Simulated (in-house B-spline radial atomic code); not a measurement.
# Rf²⁹⁺: excited configurations

Aim: the energies of several excited configurations of Rf²⁹⁺ above a reference configuration, each from its own self-consistent run.

The numbers are computed with in-house B-spline radial atomic code version 1 (Dirac-Hartree-Fock, average of configuration, Fermi nucleus, basis-set limit), except any that are marked as measured or tabulated.

### Step 1. What is computed

* element: rutherfordium (Z = 104)
* charge: +29
* electrons: 75
* configuration: [Xe] 4f14 5d7
* Hamiltonian: Dirac-Coulomb
* nucleus: Fermi, rms radius 5.953 fm

The outer shells:

[Xe] 4f14 5d7
```
[Xe] core
4f [↑↓][↑↓][↑↓][↑↓][↑↓][↑↓][↑↓]
5d [↑↓][↑↓][↑ ][↑ ][↑ ]
```

The boxes draw the filling by Hund's rule, which heavy ions in jj coupling don't follow; these runs average over all states of the configuration.

Input settings:

```ini
Z = 104
electrons = 75.0
configuration = [Xe] 4f14 5d7
hamiltonian = dirac
method = hf
spin_polarised = False
nucleus = fermi
rms_radius = 5.953235317554127
mass_number = 267
atomic_mass = 267.121787
speed_of_light = 137.035999084
```

This reference run was done before. Its total energy is -38352.475288 hartree, and its levels are (the highest eight at most):

| orbital | occupation | energy (eV) | <r> (bohr) |
| --- | --- | --- | --- |
| 4d5/2 | 6 | -1983.49 | 0.2981 |
| 4f5/2 | 6 | -1540.99 | 0.2780 |
| 4f7/2 | 8 | -1516.88 | 0.2830 |
| 5s1/2 | 2 | -1317.38 | 0.5103 |
| 5p1/2 | 2 | -1218.62 | 0.5188 |
| 5p3/2 | 4 | -1072.56 | 0.5809 |
| 5d3/2 | 2.8 | -924.45 | 0.6036 |
| 5d5/2 | 4.2 | -900.28 | 0.6211 |

### Step 2. Configuration [Kr] 4d9 4f14 5s2 5p6 5d7 6p1

Changes to the settings of step 1:

```diff
@@ -2,3 +2,3 @@
 electrons = 75.0
-configuration = [Xe] 4f14 5d7
+configuration = [Kr] 4d9 4f14 5s2 5p6 5d7 6p1
 hamiltonian = dirac
```

Main fields of the result record, rounded:

```text
status: converged
scf [iteration, energy, orbital gradient]:
  - [1, -38132.9526857, 5.67]
  - [2, -38278.3167771, 2.49]
  - [3, -38299.3794857, 0.728]
  - [4, -38301.5756482, 0.235]
  - [5, -38301.7864938, 0.0906]
  - [6, -38301.8212388, 0.00316]
  - [7, -38301.8212551, 0.000253]
  - [8, -38301.8212552, 7.86e-06]
  - [9, -38301.8212552, 1.96e-07]
energy [hartree]: {"total": -38301.8212552, "kinetic": 50891.7770929, "nuclear": -100184.43685, "coulomb": 11535.7345688, "exact_exchange": -544.896067112}
breit [hartree]: {"gaunt": 66.17217, "retardation": -6.831673, "frequency_dependence": -1.821525}
qed [hartree]: {"self_energy": 59.27317, "uehling": -18.23976, "wichmann_kroll": 1.096228}
recoil [hartree]: 0.04164778
total_with_corrections [hartree]: -38202.1309945
orbitals [hartree, bohr; first row names the columns]:
  - ["name", "occ", "eps", "<r>"]
  - ["1s1/2", 2.0, -5841.308, 0.011245]
  - ["2s1/2", 2.0, -1179.9375, 0.046236]
  - ["2p1/2", 2.0, -1143.4511, 0.036679]
  - ["2p3/2", 4.0, -878.93548, 0.04865]
  - ["3s1/2", 2.0, -336.24715, 0.12121]
  - ["3p1/2", 2.0, -319.42894, 0.11298]
  - ["3p3/2", 4.0, -255.91503, 0.13418]
  - ["3d3/2", 4.0, -230.16672, 0.11513]
  - ["3d5/2", 6.0, -218.44038, 0.12114]
  - ["4s1/2", 2.0, -115.62912, 0.25959]
  - ["4p1/2", 2.0, -107.64904, 0.25595]
  - ["4p3/2", 4.0, -89.642872, 0.29377]
  - ["4d3/2", 3.6, -77.356293, 0.28565]
  - ["4d5/2", 5.4, -74.19974, 0.29616]
  - ["4f5/2", 6.0, -57.953506, 0.27617]
  - ["4f7/2", 8.0, -57.057109, 0.28106]
  - ["5s1/2", 2.0, -49.189872, 0.50654]
  - ["5p1/2", 2.0, -45.542611, 0.51454]
  - ["5p3/2", 4.0, -40.056792, 0.57582]
  - ["5d3/2", 2.8, -34.567923, 0.59771]
  - ["5d5/2", 4.2, -33.652789, 0.61493]
  - ["6p1/2", 0.33333, -24.638859, 0.90399]
  - ["6p3/2", 0.66667, -22.532987, 0.99095]
sum_r [bohr^k]: {"-1": 963.7368, "1": 20.87837, "2": 9.746557}
energy_minus_base [hartree]: 50.6540329
energy_minus_base_with_corrections [hartree]: 50.6032172
```

Wall time 0.83 s (1 thread, shared host).

energy_minus_base is the energy less that of the reference run.

Radial density 4πr²n(r) and radial functions P(r) = rR(r):

| r (bohr) | 4πr²n | 4d5/2 | 5d5/2 | 6p3/2 |
| --- | --- | --- | --- | --- |
| 0.00126 | 59.35 | 0.0001 | 0.0001 | 0.0053 |
| 0.00191 | 89.77 | 0.0004 | 0.0002 | 0.0110 |
| 0.00289 | 126.1 | 0.0012 | 0.0007 | 0.0225 |
| 0.00439 | 160.0 | 0.0039 | 0.0021 | 0.0449 |
| 0.00666 | 175.5 | 0.0120 | 0.0067 | 0.0857 |
| 0.0101 | 164.2 | 0.0359 | 0.0199 | 0.1526 |
| 0.0153 | 150.2 | 0.1006 | 0.0557 | 0.2425 |
| 0.0233 | 177.0 | 0.2608 | 0.1440 | 0.3177 |
| 0.0353 | 207.3 | 0.5820 | 0.3193 | 0.2729 |
| 0.0536 | 174.5 | 1.0475 | 0.5651 | -0.0067 |
| 0.0813 | 190.9 | 1.2843 | 0.6565 | -0.3838 |
| 0.123 | 184.0 | 0.5591 | 0.1812 | -0.2827 |
| 0.187 | 136.8 | -1.1634 | -0.7354 | 0.4369 |
| 0.284 | 135.4 | -2.0810 | -0.6722 | 0.3419 |
| 0.431 | 56.34 | -1.2022 | 0.8623 | -0.7563 |
| 0.654 | 32.33 | -0.2347 | 1.4981 | -0.0312 |
| 0.993 | 4.616 | -0.0108 | 0.5607 | 1.2927 |
| 1.51 | 0.2260 | 0.0000 | 0.0426 | 0.5099 |
| 2.29 | 0.0004292 | 0.0000 | 0.0004 | 0.0241 |
| 3.47 | 3.058e-09 | 0.0000 | 0.0000 | 0.0001 |

On the record's full grid the radial density has clear maxima near r = 0.0067, 0.035, 0.10, 0.23 bohr.

### Step 3. [Kr] 4d9 4f14 5s2 5p6 5d7 6s1

Changes to the settings of step 2:

```diff
@@ -2,3 +2,3 @@
 electrons = 75.0
-configuration = [Kr] 4d9 4f14 5s2 5p6 5d7 6p1
+configuration = [Kr] 4d9 4f14 5s2 5p6 5d7 6s1
 hamiltonian = dirac
```

From the record:

```text
status: converged
scf [iteration, energy, orbital gradient]:
  - [1, -38136.0111358, 5.66]
  - [2, -38281.6782125, 2.48]
  - [3, -38302.3797394, 0.73]
  - [4, -38304.5551947, 0.242]
  - [5, -38304.7670776, 0.0908]
  - [6, -38304.8013019, 0.00312]
  - [7, -38304.8013175, 0.000237]
  - [8, -38304.8013176, 8.29e-06]
  - [9, -38304.8013176, 2.24e-07]
energy [hartree]: {"total": -38304.8013176, "kinetic": 50899.94548, "nuclear": -100201.37011, "coulomb": 11541.6322978, "exact_exchange": -545.008985464}
breit [hartree]: {"gaunt": 66.17053, "retardation": -6.830748, "frequency_dependence": -1.819345}
qed [hartree]: {"self_energy": 59.29958, "uehling": -18.24934, "wichmann_kroll": 1.096739}
recoil [hartree]: 0.04165293
total_with_corrections [hartree]: -38205.092256
orbitals [hartree, bohr; first row names the columns]:
  - ["name", "occ", "eps", "<r>"]
  - ["1s1/2", 2.0, -5841.2272, 0.011245]
  - ["2s1/2", 2.0, -1179.865, 0.046236]
  - ["2p1/2", 2.0, -1143.3681, 0.036679]
  - ["2p3/2", 4.0, -878.85316, 0.04865]
  - ["3s1/2", 2.0, -336.17294, 0.12121]
  - ["3p1/2", 2.0, -319.34361, 0.11298]
  - ["3p3/2", 4.0, -255.83027, 0.13418]
  - ["3d3/2", 4.0, -230.08326, 0.11513]
  - ["3d5/2", 6.0, -218.35686, 0.12114]
  - ["4s1/2", 2.0, -115.55859, 0.25956]
  - ["4p1/2", 2.0, -107.5646, 0.25597]
  - ["4p3/2", 4.0, -89.560455, 0.29381]
  - ["4d3/2", 3.6, -77.274862, 0.28566]
  - ["4d5/2", 5.4, -74.118842, 0.29618]
  - ["4f5/2", 6.0, -57.871811, 0.27619]
  - ["4f7/2", 8.0, -56.97566, 0.28108]
  - ["5s1/2", 2.0, -49.136973, 0.50657]
  - ["5p1/2", 2.0, -45.465824, 0.51483]
  - ["5p3/2", 4.0, -39.988304, 0.57651]
  - ["5d3/2", 2.8, -34.501508, 0.59808]
  - ["5d5/2", 4.2, -33.590154, 0.61548]
  - ["6s1/2", 1.0, -26.21913, 0.87685]
sum_r [bohr^k]: {"-1": 963.8999, "1": 20.80052, "2": 9.580486}
energy_minus_base [hartree]: 47.6739705
energy_minus_base_with_corrections [hartree]: 47.6419557
```

It took 0.74 s on 1 thread, shared host.

### Step 4. Run with [Kr] 4d9 4f14 5s2 5p6 5d7 6d1

Changes to the settings of step 3:

```diff
@@ -2,3 +2,3 @@
 electrons = 75.0
-configuration = [Kr] 4d9 4f14 5s2 5p6 5d7 6s1
+configuration = [Kr] 4d9 4f14 5s2 5p6 5d7 6d1
 hamiltonian = dirac
```

From the record:

```text
status: converged
scf [iteration, energy, orbital gradient]:
  - [1, -38129.6395548, 5.81]
  - [2, -38275.2343513, 2.55]
  - [3, -38296.0576037, 0.748]
  - [4, -38298.2454038, 0.236]
  - [5, -38298.4578968, 0.0931]
  - [6, -38298.492365, 0.00332]
  - [7, -38298.492381, 0.000279]
  - [8, -38298.4923812, 8.9e-06]
  - [9, -38298.4923812, 1.95e-07]
energy [hartree]: {"total": -38298.4923812, "kinetic": 50885.5042514, "nuclear": -100168.80406, "coulomb": 11529.5940466, "exact_exchange": -544.786618869}
breit [hartree]: {"gaunt": 66.15426, "retardation": -6.829297, "frequency_dependence": -1.820091}
qed [hartree]: {"self_energy": 59.26823, "uehling": -18.23892, "wichmann_kroll": 1.096164}
recoil [hartree]: 0.04165359
total_with_corrections [hartree]: -38198.8203772
orbitals [hartree, bohr; first row names the columns]:
  - ["name", "occ", "eps", "<r>"]
  - ["1s1/2", 2.0, -5841.438, 0.011245]
  - ["2s1/2", 2.0, -1180.0275, 0.046236]
  - ["2p1/2", 2.0, -1143.5457, 0.036679]
  - ["2p3/2", 4.0, -879.02317, 0.04865]
  - ["3s1/2", 2.0, -336.3282, 0.12121]
  - ["3p1/2", 2.0, -319.50847, 0.11298]
  - ["3p3/2", 4.0, -255.99527, 0.13418]
  - ["3d3/2", 4.0, -230.24978, 0.11513]
  - ["3d5/2", 6.0, -218.52351, 0.12114]
  - ["4s1/2", 2.0, -115.70797, 0.25959]
  - ["4p1/2", 2.0, -107.72719, 0.25596]
  - ["4p3/2", 4.0, -89.720118, 0.29378]
  - ["4d3/2", 3.6, -77.440067, 0.28562]
  - ["4d5/2", 5.4, -74.283438, 0.29613]
  - ["4f5/2", 6.0, -58.036062, 0.27616]
  - ["4f7/2", 8.0, -57.139758, 0.28105]
  - ["5s1/2", 2.0, -49.259346, 0.50653]
  - ["5p1/2", 2.0, -45.611576, 0.51448]
  - ["5p3/2", 4.0, -40.122162, 0.57556]
  - ["5d3/2", 2.8, -34.640586, 0.59701]
  - ["5d5/2", 4.2, -33.725631, 0.61428]
  - ["6d3/2", 0.4, -20.128642, 1.0493]
  - ["6d5/2", 0.6, -19.753275, 1.0705]
sum_r [bohr^k]: {"-1": 963.5865, "1": 20.97215, "2": 9.964472}
energy_minus_base [hartree]: 53.9829069
energy_minus_base_with_corrections [hartree]: 53.9138345
```

Wall time 0.81 s (1 thread, shared host).

### Step 5. Run with [Kr] 4d10 4f14 5s2 5p5 5d7 7p1

Changes to the settings of step 4:

```diff
@@ -2,3 +2,3 @@
 electrons = 75.0
-configuration = [Kr] 4d9 4f14 5s2 5p6 5d7 6d1
+configuration = [Kr] 4d10 4f14 5s2 5p5 5d7 7p1
 hamiltonian = dirac
```

From the record:

```text
status: converged
scf [iteration, energy, orbital gradient]:
  - [1, -38162.7519845, 5.9]
  - [2, -38303.4479513, 2.53]
  - [3, -38324.1555229, 0.787]
  - [4, -38326.2830311, 0.248]
  - [5, -38326.482134, 0.0914]
  - [6, -38326.5162978, 0.00285]
  - [7, -38326.5163118, 0.000203]
  - [8, -38326.5163118, 9.93e-06]
  - [9, -38326.5163118, 3.17e-07]
energy [hartree]: {"total": -38326.5163118, "kinetic": 50906.6104815, "nuclear": -100257.403126, "coulomb": 11572.1866148, "exact_exchange": -547.910282596}
breit [hartree]: {"gaunt": 66.18448, "retardation": -6.832916, "frequency_dependence": -1.816734}
qed [hartree]: {"self_energy": 59.2519, "uehling": -18.23503, "wichmann_kroll": 1.095902}
recoil [hartree]: 0.04164612
total_with_corrections [hartree]: -38226.8270572
orbitals [hartree, bohr; first row names the columns]:
  - ["name", "occ", "eps", "<r>"]
  - ["1s1/2", 2.0, -5840.5164, 0.011244]
  - ["2s1/2", 2.0, -1179.0439, 0.046237]
  - ["2p1/2", 2.0, -1142.5612, 0.03668]
  - ["2p3/2", 4.0, -878.04398, 0.048654]
  - ["3s1/2", 2.0, -335.49797, 0.12124]
  - ["3p1/2", 2.0, -318.66009, 0.11302]
  - ["3p3/2", 4.0, -255.18665, 0.13425]
  - ["3d3/2", 4.0, -229.42127, 0.11506]
  - ["3d5/2", 6.0, -217.70619, 0.12107]
  - ["4s1/2", 2.0, -115.2118, 0.26008]
  - ["4p1/2", 2.0, -107.25417, 0.2567]
  - ["4p3/2", 4.0, -89.336879, 0.29486]
  - ["4d3/2", 4.0, -76.948668, 0.28704]
  - ["4d5/2", 6.0, -73.812794, 0.29774]
  - ["4f5/2", 6.0, -57.56398, 0.27759]
  - ["4f7/2", 8.0, -56.676112, 0.28257]
  - ["5s1/2", 2.0, -49.043582, 0.50833]
  - ["5p1/2", 1.6667, -45.506911, 0.51642]
  - ["5p3/2", 3.3333, -40.093104, 0.5776]
  - ["5d3/2", 2.8, -34.587457, 0.60002]
  - ["5d5/2", 4.2, -33.682737, 0.6171]
  - ["7p1/2", 0.33333, -15.926338, 1.4003]
  - ["7p3/2", 0.66667, -14.843554, 1.5034]
sum_r [bohr^k]: {"-1": 964.4383, "1": 21.19245, "2": 10.93608}
energy_minus_base [hartree]: 25.9589762
energy_minus_base_with_corrections [hartree]: 25.9071545
```

It took 0.86 s on 1 thread, shared host.

### Step 6. [Kr] 4d10 4f14 5s2 5p5 5d7 6f1

Changes to the settings of step 5:

```diff
@@ -2,3 +2,3 @@
 electrons = 75.0
-configuration = [Kr] 4d10 4f14 5s2 5p5 5d7 7p1
+configuration = [Kr] 4d10 4f14 5s2 5p5 5d7 6f1
 hamiltonian = dirac
```

From the record:

```text
status: converged
scf [iteration, energy, orbital gradient]:
  - [1, -38165.5568865, 5.89]
  - [2, -38303.9924608, 2.52]
  - [3, -38325.6213804, 0.771]
  - [4, -38327.8011162, 0.237]
  - [5, -38327.994812, 0.0915]
  - [6, -38328.0309072, 0.00286]
  - [7, -38328.0309218, 0.000178]
  - [8, -38328.0309218, 8.37e-06]
  - [9, -38328.0309218, 2.44e-07]
energy [hartree]: {"total": -38328.0309218, "kinetic": 50906.1842744, "nuclear": -100272.613328, "coulomb": 11586.3573303, "exact_exchange": -547.959198754}
breit [hartree]: {"gaunt": 66.17079, "retardation": -6.83108, "frequency_dependence": -1.815831}
qed [hartree]: {"self_energy": 59.24859, "uehling": -18.23452, "wichmann_kroll": 1.095864}
recoil [hartree]: 0.04164647
total_with_corrections [hartree]: -38228.3554647
orbitals [hartree, bohr; first row names the columns]:
  - ["name", "occ", "eps", "<r>"]
  - ["1s1/2", 2.0, -5840.3584, 0.011244]
  - ["2s1/2", 2.0, -1178.8538, 0.046237]
  - ["2p1/2", 2.0, -1142.377, 0.03668]
  - ["2p3/2", 4.0, -877.85132, 0.048653]
  - ["3s1/2", 2.0, -335.28608, 0.12124]
  - ["3p1/2", 2.0, -318.44872, 0.11302]
  - ["3p3/2", 4.0, -254.97542, 0.13425]
  - ["3d3/2", 4.0, -229.21246, 0.11507]
  - ["3d5/2", 6.0, -217.49686, 0.12107]
  - ["4s1/2", 2.0, -115.01207, 0.2601]
  - ["4p1/2", 2.0, -107.05382, 0.25673]
  - ["4p3/2", 4.0, -89.141404, 0.29491]
  - ["4d3/2", 4.0, -76.754718, 0.2871]
  - ["4d5/2", 6.0, -73.620024, 0.2978]
  - ["4f5/2", 6.0, -57.369726, 0.27766]
  - ["4f7/2", 8.0, -56.482501, 0.28264]
  - ["5s1/2", 2.0, -48.871279, 0.50857]
  - ["5p1/2", 1.6667, -45.336107, 0.51671]
  - ["5p3/2", 3.3333, -39.928904, 0.57797]
  - ["5d3/2", 2.8, -34.429258, 0.6004]
  - ["5d5/2", 4.2, -33.526192, 0.61754]
  - ["6f5/2", 0.42857, -16.779026, 1.1606]
  - ["6f7/2", 0.57143, -16.677539, 1.1686]
sum_r [bohr^k]: {"-1": 964.5846, "1": 20.89554, "2": 10.07211}
energy_minus_base [hartree]: 24.4443663
energy_minus_base_with_corrections [hartree]: 24.3787469
```

It took 0.82 s on 1 thread, shared host.

### Step 7. All configurations in order

| net move | configuration | energy above the reference (eV) | with Breit, QED, recoil (eV) | largest <r> (bohr) |
| --- | --- | --- | --- | --- |
| 5p → 6f | [Kr] 4d10 4f14 5s2 5p5 5d7 6f1 | 665.17 | 663.38 | 1.17 |
| 5p → 7p | [Kr] 4d10 4f14 5s2 5p5 5d7 7p1 | 706.38 | 704.97 | 1.50 |
| 4d → 6s | [Kr] 4d9 4f14 5s2 5p6 5d7 6s1 | 1297.27 | 1296.40 | 0.877 |
| 4d → 6p | [Kr] 4d9 4f14 5s2 5p6 5d7 6p1 | 1378.37 | 1376.98 | 0.991 |
| 4d → 6d | [Kr] 4d9 4f14 5s2 5p6 5d7 6d1 | 1468.95 | 1467.07 | 1.07 |

Quantum defects of the promoted electron, δ = n − ζ/√(−2ε) with ζ = 30 and ε its orbital energy in hartree:

| promotion | δ |
| --- | --- |
| 5p → 6f | 0.812 |
| 5p → 7p | 1.560 |
| 4d → 6s | 1.857 |
| 4d → 6p | 1.599 |
| 4d → 6d | 1.245 |

What this shows: At the bottom stands 5p → 6f (665.17 eV), at the top 4d → 6d (1468.95 eV). 3 of them lie more than 2 % above the ionisation threshold that Koopmans' theorem gives (900.28 eV), where such states can decay by emitting an electron. Two partly filled shells share a symmetry and can mix in the average, which may lower the energy, for: 5p → 7p; 4d → 6s; 4d → 6p; 4d → 6d. These are averages over configurations, without correlation, not spectroscopic levels.
